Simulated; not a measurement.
**C₂H₅ClOSi: single points with varied inputs**

Aim: run C₂H₅ClOSi under a spread of inputs, and see what each costs and gives.

Program: an electronic-structure code, Gaussian basis. Level of theory: the settings change from run to run. These are calculated values, not measurements.

### Step 1. The molecule

The structure was relaxed beforehand with PBE0-D4 in a triple-zeta def2 set.

10 atoms, charge 0, spin multiplicity 1.

Atoms are counted from 1 here; the program's logs count them from 0.

Bond lengths: O1–C2 1.369 Å, O1–H6 0.966 Å, C2–Cl3 1.793 Å, C2–C4 1.532 Å, C2–Si5 1.858 Å, C4–Si5 1.865 Å, C4–H7 1.087 Å, C4–H8 1.084 Å, Si5–H9 1.477 Å, Si5–H10 1.475 Å. Angles: C2–O1–H6 108.5°, O1–C2–Cl3 113.4°, O1–C2–C4 118.0°, O1–C2–Si5 121.2°, Cl3–C2–C4 112.6°, Cl3–C2–Si5 117.3°, C4–C2–Si5 65.9°, C2–C4–Si5 65.5°, C2–C4–H7 113.7°, C2–C4–H8 117.1°, Si5–C4–H7 117.0°, Si5–C4–H8 120.9°, H7–C4–H8 113.9°, C2–Si5–C4 48.6°, C2–Si5–H9 119.0°, C2–Si5–H10 118.5°, C4–Si5–H9 118.2°, C4–Si5–H10 119.5° and more.

### Step 2. RPA/aug-cc-pVTZ

in.yaml reads:

```yaml
crystal:
  periodic: [false, false, false]
  atoms:
    - {symbol: O, position_ang: [-0.507337, 0.656016, 1.608924]}
    - {symbol: C, position_ang: [0.297868, 0.277498, 0.568554]}
    - {symbol: Cl, position_ang: [2.044532, 0.303677, 0.974029]}
    - {symbol: C, position_ang: [-0.102562, -0.963570, -0.236034]}
    - {symbol: Si, position_ang: [-0.172585, 0.635874, -1.192935]}
    - {symbol: H, position_ang: [-0.496636, -0.043596, 2.275495]}
    - {symbol: H, position_ang: [-1.051638, -1.396394, 0.070939]}
    - {symbol: H, position_ang: [0.671925, -1.696306, -0.433523]}
    - {symbol: H, position_ang: [-1.497744, 1.223948, -1.474714]}
    - {symbol: H, position_ang: [0.897479, 0.951653, -2.157734]}
basis:
  gaussian: {orbitals: aug-cc-pVTZ}
hamiltonian: {xc: {name: HF}}
correlation: {method: rpa}
```

Run with:

```console
$ dft run in.yaml --threads 4 --pin off --events-out ev --progress --plain --max-ram 10444MiB
```

The log of the run:

```text
Functional definition: HF
  name "HF"
  cite "Fock, Z. Phys. 61, 126 (1930) doi:10.1007/BF01340294"
  parent pbe
  exchange = exact_x
  correlation = 0
2016 factors; integrals over basis functions are off by at most 1.0e-3 eV
mean field evaluation 1: about -24539.5975 eV, gradient 4.0e1 eV
mean field evaluation 2: about -24539.8404 eV, gradient 4.0e1 eV
mean field evaluation 4: about -24543.7765 eV, gradient 4.2e0 eV
mean field evaluation 8: about -24543.8509 eV, gradient 3.5e-1 eV
mean field evaluation 16: about -24543.8516 eV, gradient 1.3e-6 eV
mean field -24543.85155813 eV, -901.9699083413 hartree, gradient 1.3e-6 eV, S^2 0.000000; 0 other end points of the search recorded, 0 dependent functions left out
13 core orbitals not correlated: weight in the atoms' cores, before any rotation towards them, 1.000 or more for the frozen orbitals, at most 0.000 for the correlated occupied ones
reference -24543.85155813 eV, -901.9699083413 hartree; 15, 15 occupied and 325, 325 virtual orbitals, 2016 factors
Total energy: -24573.12753889 eV, -903.0457807902 hartree
```

It took 12 s on 4 threads of Arm Neoverse V1, shared host; peak memory 1.6 GiB.

### Step 3. CAM-B3LYP/aug-pcseg-2

in.yaml, as its differences from that of step 2:

```diff
@@ -14,4 +14,3 @@
 basis:
-  gaussian: {orbitals: aug-cc-pVTZ}
-hamiltonian: {xc: {name: HF}}
-correlation: {method: rpa}
+  gaussian: {orbitals: aug-pcseg-2}
+hamiltonian: {xc: {name: CAM-B3LYP}}
```

Launched as before.

The log of the run, shortened:

```text
Functional definition: CAM-B3LYP
  name "CAM-B3LYP"
  cite "Yanai, Tew & Handy, Chem. Phys. Lett. 393, 51 (2004) doi:10.1016/j.cplett.2004.06.011"
  cite "Iikura, Tsuneda, Yanai & Hirao, J. Chem. Phys. 115, 3540 (2001) doi:10.1063/1.1383587"
  cite "Becke, Phys. Rev. A 38, 3098 (1988) doi:10.1103/PhysRevA.38.3098"
  cite "Lee, Yang & Parr, Phys. Rev. B 37, 785 (1988) doi:10.1103/PhysRevB.37.785"
  cite "Vosko, Wilk & Nusair, Can. J. Phys. 58, 1200 (1980) doi:10.1139/p80-159"
[...]
  # Exact exchange under (alpha + beta erf(omega r))/r, Becke's under what is left of 1/r.
[...]
1583 factors; their error is unknown
680 factors; integrals over basis functions are off by at most 2.8e-5 eV
[...]
mean field -24602.85025605 eV, -904.1380704990 hartree, gradient 6.3e-5 eV, S^2 0.000000; 0 other end points of the search recorded, 0 dependent functions left out
reference -24602.85041197 eV, -904.1380762288 hartree; 28, 28 occupied and 325, 325 virtual orbitals, 1583 factors
Total energy: -24602.85041197 eV, -904.1380762288 hartree
```

Wall time 8 s (4 threads of Arm Neoverse V1, shared host); peak memory 1.3 GiB.

### Step 4. rPW86-PBE/def2-TZVP

Set apart from the defaults: coordinates scaled by 0.92, a grid of angular degree 47, D4 dispersion.

in.yaml reads:

```yaml
crystal:
  periodic: [false, false, false]
  atoms:
    - {symbol: O, position_ang: [-0.466750, 0.603535, 1.480210]}
    - {symbol: C, position_ang: [0.274039, 0.255298, 0.523069]}
    - {symbol: Cl, position_ang: [1.880969, 0.279382, 0.896106]}
    - {symbol: C, position_ang: [-0.094357, -0.886484, -0.217152]}
    - {symbol: Si, position_ang: [-0.158778, 0.585004, -1.097500]}
    - {symbol: H, position_ang: [-0.456905, -0.040108, 2.093455]}
    - {symbol: H, position_ang: [-0.967507, -1.284683, 0.065264]}
    - {symbol: H, position_ang: [0.618171, -1.560602, -0.398841]}
    - {symbol: H, position_ang: [-1.377925, 1.126032, -1.356737]}
    - {symbol: H, position_ang: [0.825680, 0.875521, -1.985115]}
basis:
  gaussian: {orbitals: def2-TZVP, final_grid: {core_spheres: 20, valence_spheres: 16, degree: 47}}
hamiltonian: {xc: {name: rPW86-PBE}, dispersion: d4}
output: {forces: true}
```

The command is unchanged.

The log of the run, shortened:

```text
Functional definition: rPW86-PBE
  name "rPW86-PBE"
  cite "Murray, Lee & Langreth, J. Chem. Theory Comput. 5, 2754 (2009) doi:10.1021/ct900365q"
  cite "Perdew, Burke & Ernzerhof, Phys. Rev. Lett. 77, 3865 (1996) doi:10.1103/PhysRevLett.77.3865"
  parent pbe
[...]
1239 factors; their error is unknown
[...]
mean field -24628.11466172 eV, -905.0665202826 hartree, gradient 1.9e-5 eV, S^2 0.000000; 0 other end points of the search recorded, 0 dependent functions left out
[...]
reference -24628.11476918 eV, -905.0665242316 hartree; 28, 28 occupied and 169, 169 virtual orbitals, 1239 factors
Total energy: -24628.41220272 eV, -905.0774547125 hartree
Atom 0 at    -0.466750     0.603535     1.480210 Å, force    -4.647500     5.821106     2.150443 eV/Å
Atom 1 at     0.274039     0.255298     0.523069 Å, force     2.193674     0.826237    -0.682246 eV/Å
Atom 2 at     1.880969     0.279382     0.896106 Å, force     5.256971     0.185707     1.153807 eV/Å
Atom 3 at    -0.094357    -0.886484    -0.217152 Å, force    -0.537418    -2.462955    -1.030376 eV/Å
Atom 4 at    -0.158778     0.585004    -1.097500 Å, force    -0.748162     2.136981    -3.507930 eV/Å
Atom 5 at    -0.456905    -0.040108     2.093455 Å, force    -0.281298    -3.801038     4.204243 eV/Å
Atom 6 at    -0.967507    -1.284683     0.065264 Å, force    -3.383787    -1.689522     1.018893 eV/Å
Atom 7 at     0.618171    -1.560602    -0.398841 Å, force     2.679800    -2.800999    -0.759852 eV/Å
Atom 8 at    -1.377925     1.126032    -1.356737 Å, force    -2.630788     1.157790    -0.584216 eV/Å
Atom 9 at     0.825680     0.875521    -1.985115 Å, force     2.098509     0.626692    -1.962766 eV/Å
Dipole moment:    -0.235266    -0.276107    -0.071508 e Å
```

Run time: 3.6 s. Hardware: 4 threads of Arm Neoverse V1, shared host; peak memory 0.27 GiB.

Largest force 7.753 eV/Å, dipole 1.78 D.

### Step 5. SVWN5/STO-3G

Set apart from the defaults: a grid of angular degree 23.

in.yaml reads:

```yaml
crystal:
  periodic: [false, false, false]
  atoms:
    - {symbol: O, position_ang: [-0.507337, 0.656016, 1.608924]}
    - {symbol: C, position_ang: [0.297868, 0.277498, 0.568554]}
    - {symbol: Cl, position_ang: [2.044532, 0.303677, 0.974029]}
    - {symbol: C, position_ang: [-0.102562, -0.963570, -0.236034]}
    - {symbol: Si, position_ang: [-0.172585, 0.635874, -1.192935]}
    - {symbol: H, position_ang: [-0.496636, -0.043596, 2.275495]}
    - {symbol: H, position_ang: [-1.051638, -1.396394, 0.070939]}
    - {symbol: H, position_ang: [0.671925, -1.696306, -0.433523]}
    - {symbol: H, position_ang: [-1.497744, 1.223948, -1.474714]}
    - {symbol: H, position_ang: [0.897479, 0.951653, -2.157734]}
basis:
  gaussian: {orbitals: STO-3G, final_grid: {core_spheres: 8, valence_spheres: 7, degree: 23}}
hamiltonian: {xc: {name: SVWN5}}
output: {forces: true}
```

Launched as before.

The log of the run, shortened:

```text
Functional definition: SVWN5
  name "SVWN5"
  cite "Dirac, Proc. Camb. Phil. Soc. 26, 376 (1930) doi:10.1017/S0305004100016108"
  cite "Slater, Phys. Rev. 81, 385 (1951) doi:10.1103/PhysRev.81.385"
  cite "Vosko, Wilk & Nusair, Can. J. Phys. 58, 1200 (1980) doi:10.1139/p80-159"
[...]
480 factors; integrals over basis functions are off by at most 4.0e-5 eV
[...]
mean field -24210.68616411 eV, -889.7263059384 hartree, gradient 3.2e-5 eV, S^2 0.000000; 0 other end points of the search recorded, 0 dependent functions left out
[...]
reference -24210.68618159 eV, -889.7263065809 hartree; 28, 28 occupied and 10, 10 virtual orbitals, 480 factors
Total energy: -24210.68618159 eV, -889.7263065809 hartree
Atom 0 at    -0.507337     0.656016     1.608924 Å, force    -1.264294     3.751473    -1.354086 eV/Å
Atom 1 at     0.297868     0.277498     0.568554 Å, force    -1.220954    -0.040990    -0.429854 eV/Å
Atom 2 at     2.044532     0.303677     0.974029 Å, force     2.405741     0.014993     0.435680 eV/Å
Atom 3 at    -0.102562    -0.963570    -0.236034 Å, force    -0.195391     0.085043    -1.034001 eV/Å
Atom 4 at    -0.172585     0.635874    -1.192935 Å, force    -0.176890     0.086060    -0.468863 eV/Å
Atom 5 at    -0.496636    -0.043596     2.275495 Å, force     0.308336    -2.845346     2.180586 eV/Å
Atom 6 at    -1.051638    -1.396394     0.070939 Å, force    -0.309602    -0.245653     0.144072 eV/Å
Atom 7 at     0.671925    -1.696306    -0.433523 Å, force     0.310703    -0.339981    -0.109712 eV/Å
Atom 8 at    -1.497744     1.223948    -1.474714 Å, force     0.583122    -0.295376     0.163357 eV/Å
Atom 9 at     0.897479     0.951653    -2.157734 Å, force    -0.440772    -0.170223     0.472822 eV/Å
Dipole moment:    -0.480636    -0.196018    -0.233573 e Å
```

Run time: 0.3 s. Hardware: 4 threads of Arm Neoverse V1, shared host.

Largest force 4.184 eV/Å, dipole 2.73 D.

### Step 6. B97M-V/6-31G*

in.yaml, as its differences from that of step 5:

```diff
@@ -14,4 +14,4 @@
 basis:
-  gaussian: {orbitals: STO-3G, final_grid: {core_spheres: 8, valence_spheres: 7, degree: 23}}
-hamiltonian: {xc: {name: SVWN5}}
+  gaussian: {orbitals: "6-31G*"}
+hamiltonian: {xc: {name: B97M-V}}
 output: {forces: true}
```

The command is unchanged.

The log of the run, shortened:

```text
Functional definition: B97M-V
  name "B97M-V"
  cite "Mardirossian & Head-Gordon, J. Chem. Phys. 142, 074111 (2015) doi:10.1063/1.4907719"
  cite "Becke, J. Chem. Phys. 107, 8554 (1997) doi:10.1063/1.475007"
  cite "Vydrov & Van Voorhis, J. Chem. Phys. 133, 244103 (2010) doi:10.1063/1.3521275"
  # Of w^i u^j: cxij and so on, Table III.
[...]
  gx(w, u) = cx00 + cx01*u + cx02*u^2 + (cx10 + cx11*u)*w
  gss(w, u) = css00 + css02*u^2 + css10*w + (css32*w^3 + css42*w^4)*u^2
  gos(w, u) = cos00 + cos01*u + cos03*u^3 + cos10*w + cos32*w^3*u^2
[...]
      + integral(e_c_pw_mod_opposite_spin*gos(b97_w_opposite, b97_u_opposite)) + vv10(b, c)
1118 factors; their error is unknown
[...]
mean field -24594.41661610 eV, -903.8281399473 hartree, gradient 5.2e-5 eV, S^2 0.000000; 0 other end points of the search recorded, 0 dependent functions left out
[...]
Atom 0 at    -0.507337     0.656016     1.608924 Å, force    -0.155315     0.337176    -0.107367 eV/Å
Atom 1 at     0.297868     0.277498     0.568554 Å, force    -0.205181    -0.131002    -0.076568 eV/Å
Atom 2 at     2.044532     0.303677     0.974029 Å, force     0.362219    -0.018317     0.107847 eV/Å
Atom 3 at    -0.102562    -0.963570    -0.236034 Å, force     0.045252    -0.015715     0.093997 eV/Å
Atom 4 at    -0.172585     0.635874    -1.192935 Å, force    -0.068233     0.093451    -0.049822 eV/Å
Atom 5 at    -0.496636    -0.043596     2.275495 Å, force     0.049838    -0.242250     0.113643 eV/Å
Atom 6 at    -1.051638    -1.396394     0.070939 Å, force     0.008790    -0.031256     0.014875 eV/Å
Atom 7 at     0.671925    -1.696306    -0.433523 Å, force    -0.014258    -0.045321    -0.008978 eV/Å
Atom 8 at    -1.497744     1.223948    -1.474714 Å, force    -0.075793     0.032217    -0.033789 eV/Å
Atom 9 at     0.897479     0.951653    -2.157734 Å, force     0.052681     0.021017    -0.053839 eV/Å
Dipole moment:    -0.306101    -0.329878    -0.117707 e Å
```

It took 4.4 s on 4 threads of Arm Neoverse V1, shared host.

Largest force 0.386 eV/Å, dipole 2.23 D.

[end of part 1 of 2]
